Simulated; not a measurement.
# interstitial H in TiC: molecular dynamics, part 3 of 3

The plan is to see whether the interstitial stays in its void or moves on. The start is relaxed first. Runs: 170 steps of 0.75 fs at constant energy, with velocities drawn for 1200 K; 250 steps of 0.75 fs under a Langevin thermostat at 840 K. The host cell (Fm-3m) has 16 atoms; the extra atom is the last.

DFT PBE, plane waves, PAW, scalar-relativistic, no spin polarisation. The steps go on from the part before.

## (10) The trajectory

One step in 13; energies are changes from step 0; msd is the mean square displacement from the start, the centre of mass held:

```
time (fs)  T (K)  potential energy change (meV/atom)  msd H (Å²)  msd C (Å²)  msd Ti (Å²)
      0.0    791                                 0.0       0.000       0.000        0.000
      9.8    477                                26.4       0.041       0.013        0.001
     19.5    548                                27.0       0.057       0.023        0.004
     29.2    607                                10.8       0.047       0.024        0.010
     39.0    454                                30.0       0.007       0.021        0.017
     48.8    531                                33.6       0.017       0.014        0.019
     58.5    627                                22.6       0.056       0.009        0.014
     68.2    484                                20.4       0.012       0.013        0.011
     78.0    628                                21.4       0.142       0.012        0.011
     87.8    490                                27.1       0.013       0.016        0.012
     97.5    590                                21.1       0.019       0.014        0.013
    107.2    494                                41.0       0.149       0.015        0.013
    117.0    517                                34.5       0.028       0.015        0.011
    126.8    784                                11.8       0.086       0.015        0.009
    136.5    560                                26.1       0.027       0.022        0.009
    146.2    621                                26.4       0.054       0.021        0.009
    156.0    536                                41.4       0.187       0.018        0.010
    165.8    772                                35.2       0.015       0.014        0.010
    175.5    745                                27.4       0.076       0.015        0.009
    185.2    691                                40.7       0.161       0.016        0.013
    187.5    768                                35.1       0.124       0.016        0.014
```

time (fs), T (K) and a bar:
```
      0.0        791 ##############################
      8.2        448 ####
     16.5        486 #######
     24.8        747 ###########################
     32.2        522 ##########
     40.5        396 
     48.8        531 ##########
     57.0        626 #################
     65.2        503 ########
     73.5        642 ###################
     81.8        525 ##########
     90.0        421 ##
     97.5        590 ###############
    105.8        438 ###
    114.0        568 #############
    122.2        710 ########################
    130.5        657 ####################
    138.8        628 ##################
    147.0        629 ##################
    155.2        549 ############
    162.8        759 ############################
    171.0        675 #####################
    179.2        694 #######################
    187.5        768 ############################
```

Maxima of the velocity power spectrum (cm⁻¹, relative height; resolution about 360 cm⁻¹): 580 (100).

## (11) Snapshots as a file

Positions (Å) and forces (eV/Å):

```xyz
17
Lattice="0.000 4.331 4.331 4.331 0.000 4.331 4.331 4.331 0.000" Properties=species:S:1:pos:R:3:forces:R:3 pbc="T T T" time_fs=31.5 T=561 dE=0.3053
Ti   -0.088    0.035   -0.013    1.669    0.324    0.039
C     2.223    2.191    2.119   -0.541   -0.585    0.630
Ti    2.202    2.188   -0.034   -0.355   -1.212    1.058
C     4.331    4.390    2.208    0.344   -1.277   -0.411
Ti    2.241   -0.110    2.154   -0.327    1.486    0.017
C     4.326    2.225    4.302    0.543   -1.004    0.583
Ti    4.332    2.107    2.208   -0.768   -1.567    0.788
C     6.502    4.379    4.338    0.141   -1.133    0.193
Ti    0.095    2.183    2.249   -0.469   -0.293   -1.231
C     2.205    4.323    4.431   -0.135    0.062   -1.157
Ti    2.202    4.319    2.169   -0.548   -0.294    0.921
C     4.438    6.448    4.353   -1.532    0.501   -0.207
Ti    2.134    2.107    4.338    1.359    1.293    0.167
C     4.305    4.274    6.628    0.725    0.475   -1.597
Ti    4.397    4.316    4.341   -1.117   -0.315    0.451
C     6.480    6.362    6.528    0.595    1.662   -0.244
H     4.848    7.861    5.846    0.417    1.876    0.000
17
Lattice="0.000 4.331 4.331 4.331 0.000 4.331 4.331 4.331 0.000" Properties=species:S:1:pos:R:3:forces:R:3 pbc="T T T" time_fs=62.2 T=643 dE=0.2887
Ti   -0.044   -0.024   -0.044    1.074   -0.105   -0.441
C     2.121    2.197    2.241    1.059   -1.325   -0.424
Ti    2.225    2.117    0.044   -0.511   -0.217    0.048
C     4.335    4.292    2.210    0.208    0.384    0.551
Ti    2.259   -0.080    2.158   -0.189    0.734    0.346
C     4.308    2.026    4.437    0.723    1.462   -0.739
Ti    4.336    2.111    2.336    0.085   -0.805   -1.589
C     6.604    4.206    4.409   -1.337    1.042   -1.200
Ti    0.022    2.118    2.282    0.471    0.073   -1.201
C     2.251    4.294    4.252   -0.475   -0.248    1.698
Ti    2.181    4.277    2.144   -0.107    0.361    0.691
C     4.289    6.518    4.414    0.938   -1.191   -0.363
Ti    2.251    2.126    4.359   -1.329    0.048    0.200
C     4.403    4.330    6.429   -0.982   -0.402    1.415
Ti    4.340    4.287    4.356    0.580    0.234    0.181
C     6.581    6.472    6.493   -0.979    0.089    0.645
H     4.846    7.942    5.794    0.771   -0.133    0.183
17
Lattice="0.000 4.331 4.331 4.331 0.000 4.331 4.331 4.331 0.000" Properties=species:S:1:pos:R:3:forces:R:3 pbc="T T T" time_fs=93.8 T=501 dE=0.5844
Ti   -0.046   -0.083   -0.066   -0.912    0.692    0.088
C     2.246    2.098    2.214   -0.750    0.374    0.328
Ti    2.226    2.079    0.163   -0.581    0.464   -1.706
C     4.275    4.282    2.258   -0.564    0.262    0.547
Ti    2.281    0.018    2.192   -1.400   -0.848    1.027
C     4.435    2.099    4.390   -1.121   -0.086    0.100
Ti    4.432    2.070    2.264   -1.432    0.637   -0.181
C     6.379    4.355    4.268    2.054   -0.866    1.652
Ti   -0.061    2.021    2.166    0.349    0.928    0.880
C     2.116    4.287    4.452    0.631   -0.106   -1.148
Ti    2.055    4.230    2.257    1.718    0.405   -0.522
C     4.362    6.418    4.326   -0.017    0.322    0.600
Ti    2.193    2.203    4.408   -0.527   -1.627   -0.392
C     4.319    4.260    6.590    0.470   -0.075   -0.935
Ti    4.393    4.261    4.403   -0.650    0.232   -0.715
C     6.439    6.386    6.582    1.511    0.359   -0.515
H     4.876    8.193    5.770    1.222   -1.068    0.891
17
Lattice="0.000 4.331 4.331 4.331 0.000 4.331 4.331 4.331 0.000" Properties=species:S:1:pos:R:3:forces:R:3 pbc="T T T" time_fs=125.2 T=825 dE=0.0781
Ti   -0.108   -0.035    0.011    1.125   -0.088    0.226
C     2.096    2.047    2.223    0.271    0.594   -0.072
Ti    2.181    2.106    0.006   -0.792   -0.501    1.193
C     4.251    4.253    2.256    0.959    0.111   -0.402
Ti    2.251   -0.058    2.207    0.379    0.639    0.309
C     4.230    2.064    4.311    0.853    0.350    1.270
Ti    4.341    2.070    2.252   -0.948   -0.357   -0.100
C     6.537    4.197    4.494   -1.161    0.805   -1.419
Ti   -0.053    2.053    2.270    0.711    0.661   -1.141
C     2.200    4.291    4.375   -0.593   -0.515    0.296
Ti    2.120    4.250    2.281    0.065   -0.426   -0.757
C     4.269    6.410    4.484    0.414    0.081   -1.603
Ti    2.056    2.075    4.354    1.420    0.343    0.437
C     4.321    4.276    6.521   -0.050   -0.431    0.597
Ti    4.347    4.238    4.385   -0.435   -0.392    0.506
C     6.528    6.487    6.491   -0.737   -0.900    0.886
H     5.088    8.008    5.950   -1.480    0.025   -0.227
17
Lattice="0.000 4.331 4.331 4.331 0.000 4.331 4.331 4.331 0.000" Properties=species:S:1:pos:R:3:forces:R:3 pbc="T T T" time_fs=156.0 T=536 dE=0.7043
Ti    0.070   -0.005    0.038   -1.511   -1.710    0.019
C     2.176    2.078    2.236   -0.823   -0.200   -0.507
Ti    2.075    2.074    0.062    1.548   -0.018   -0.580
C     4.355    4.346    2.263   -1.028   -0.919   -0.106
Ti    2.159   -0.098    2.260    0.946   -0.318   -0.304
C     4.325    2.093    4.486   -0.001   -0.168   -1.553
Ti    4.156    2.006    2.244    1.790   -1.498   -0.340
C     6.464    4.290    4.356   -0.004   -1.573    0.408
Ti    0.023    2.168    2.228   -0.828   -1.381    0.450
C     2.064    4.103    4.356    1.416    1.891    0.570
Ti    2.187    4.269    2.213   -0.571   -0.408    0.047
C     4.391    6.376    4.308   -1.544    0.253    1.412
Ti    2.098    1.983    4.351    0.281    1.311    1.281
C     4.347    4.212    6.572   -0.782    0.931   -0.215
Ti    4.300    4.179    4.394   -0.168    1.083    0.349
C     6.395    6.290    6.587    0.782    1.722   -0.068
H     4.928    7.774    6.199    0.497    1.002   -0.863
17
Lattice="0.000 4.331 4.331 4.331 0.000 4.331 4.331 4.331 0.000" Properties=species:S:1:pos:R:3:forces:R:3 pbc="T T T" time_fs=187.5 T=768 dE=0.5968
Ti    0.082   -0.149   -0.044   -1.519    0.303    1.093
C     2.023    2.039    2.236    1.683    0.169   -0.153
Ti    2.195    2.003    0.129   -1.391    1.081   -1.320
C     4.281    4.107    2.189   -0.412    1.488    0.352
Ti    2.235   -0.081    2.274    0.365   -0.088    0.473
C     4.271    2.015    4.345    0.283   -0.119    0.226
Ti    4.227    1.912    2.202    0.728    1.148    0.809
C     6.405    4.196    4.376    0.820    0.343    0.124
Ti   -0.115    2.005    2.146    1.496    0.425    0.453
C     2.165    4.277    4.405   -0.211   -1.115   -0.635
Ti    2.109    4.212    2.166    0.251   -0.631    0.157
C     4.263    6.327    4.418    0.739    0.673   -0.578
Ti    2.184    2.064    4.436   -0.515   -0.326   -0.900
C     4.346    4.109    6.566   -0.350    1.289   -0.529
Ti    4.309    4.304    4.271    0.247   -2.039    1.542
C     6.537    6.488    6.562   -1.099   -1.702   -0.274
H     5.144    7.891    6.046   -1.116   -0.901   -0.841
```

On run 2: Against a set 840 K the second half averages 634 K with a spread of 87 K (in equilibrium 17 atoms would scatter by about 166 K, over a far longer run); 30 meV/atom has gone into potential energy, and a thermostat that acts over some 100 fs has not made it up in 188 fs. The farthest move is 0.43 Å, against a mean nearest distance of 2.1 Å at the start: no atom has changed site so far. The interstitial H17 strays up to 0.43 Å from where this run began and ends 0.35 Å from it (the host's drift taken out), so it has kept its site.

## (12) Summary of results

What follows sums up all 3 parts.

| quantity | value |
| --- | --- |
| relaxation of the start | 2 moves, 0.078 eV lower |
| run 1: length | 170 steps of 0.75 fs |
| run 1: temperature, first and last step | 1200 and 1055 K |
| run 1: temperature, second half | mean 695 K, from 412 to 1152 K |
| run 1: potential energy, second half | +61 meV/atom from this run's first step |
| run 1: largest change of the total energy | 0.71 meV/atom |
| run 1: mean square displacement, second half | H 0.352, C 0.011, Ti 0.010 Å² |
| run 2: length | 250 steps of 0.75 fs |
| run 2: temperature, first and last step | 791 and 768 K |
| run 2: temperature, second half | mean 634 K, from 438 to 825 K |
| run 2: potential energy, second half | +30 meV/atom from this run's first step |
| run 2: mean square displacement, second half | H 0.078, C 0.017, Ti 0.011 Å² |

**Reading.** Mean temperatures of the second halves: 695 K, 634 K. Bonds changed in run 1. In the last run: the interstitial H17 strays up to 0.43 Å from where this run began and ends 0.35 Å from it (the host's drift taken out), so it has kept its site. Averages from a run of 188 fs with 17 atoms are rough. The nuclei move classically, without zero-point motion, which matters most for hydrogen. The cell holds an odd number of electrons and spin is off, so an unpaired electron is smeared over both spins. The settings are cheap ones for dynamics (low accuracy level or one k-point).

Wall time of the runs with 17 atoms in the input: PBE relaxation, 24 s; PBE dynamics run (2 runs), 13 to 21 min each. They ran on one thread of Arm Neoverse V2. Launch command: `dft run input.yaml --threads 1 --pin off --max-ram 3072MiB --backend cpu --events-out ev --progress --plain --runs-dir out`. The times give a sense of scale, and aren't a controlled comparison. The machines were shared, and the program was a development build.
